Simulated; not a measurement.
# InSnTe2 under changes of volume

One of the cells (31.198 Å³/atom); the others are scaled copies at fixed shape and fractional positions:

```
Te Sn In
1.0
     2.23243    1.28889    7.22834
    -2.23243    1.28889    7.22834
     0.00000   -2.57779    7.22834
Te Sn In
2 1 1
Direct
  0.25088 0.25088 0.25088
  0.74912 0.74912 0.74912
  0.50000 0.50000 0.50000
  0.00000 0.00000 0.00000
```

The cell comes from a database or a generator and needn't be the stable form of this composition.

- Program: an electronic-structure code
- Functional: PBEsol
- Potentials or basis: built-in PAW
- Cutoff: 420 eV (not typed: the program's choice for these potentials)
- k mesh: 7 × 7 × 7
- Occupations: fermi-dirac, width 0.05 eV
- Spin: no spin polarisation

```csv
volume (Å³/atom),energy over the lowest point (meV/atom),pressure (GPa),largest force (eV/Å)
29.326,3.07,1.3,0.020
29.950,0.00,0.3,0.005
30.574,0.92,-0.7,0.010
31.198,?,?,?
31.822,12.95,-2.3,0.039
32.446,23.30,-3.0,0.053
33.070,36.10,-3.6,0.067
```

**Question.** What does the run at 31.198 Å³/atom give?

**Answer.** Energy over the lowest point 5.37 meV/atom; pressure -1.6 GPa; largest force 0.024 eV/Å.

Worked out: A Birch-Murnaghan fit of order 3 (a polynomial in V^(-2/3)) to the other rows has its minimum at 30.11 Å³/atom with B0 = V·E''(V) = 48 GPa and B' = 4.9 at fixed shape and positions, which overstates the stiffness. It gives 5.37 meV/atom at 31.198 Å³/atom, against the run's 5.37, and -dE/dV = -1.6 GPa, against -1.6.

Energies are extrapolated to zero smearing.

Caveats: the PAW data sets come from PBE, with cores solved anew for the run's functional, which leaves a small shift of forces and pressure.

Run times: 7 timed runs behind this (PBEsol single point; inputs of 4 atoms) took 10 to 14 s of wall time each (median 12 s), on one thread of Intel Xeon at 2.3 GHz. Launch command: `dft run input.yaml --threads 1 --pin off --max-ram 3584MiB --backend cpu --events-out ev --progress --plain --runs-dir out`. The hosts were shared with other jobs. The program was a development build.
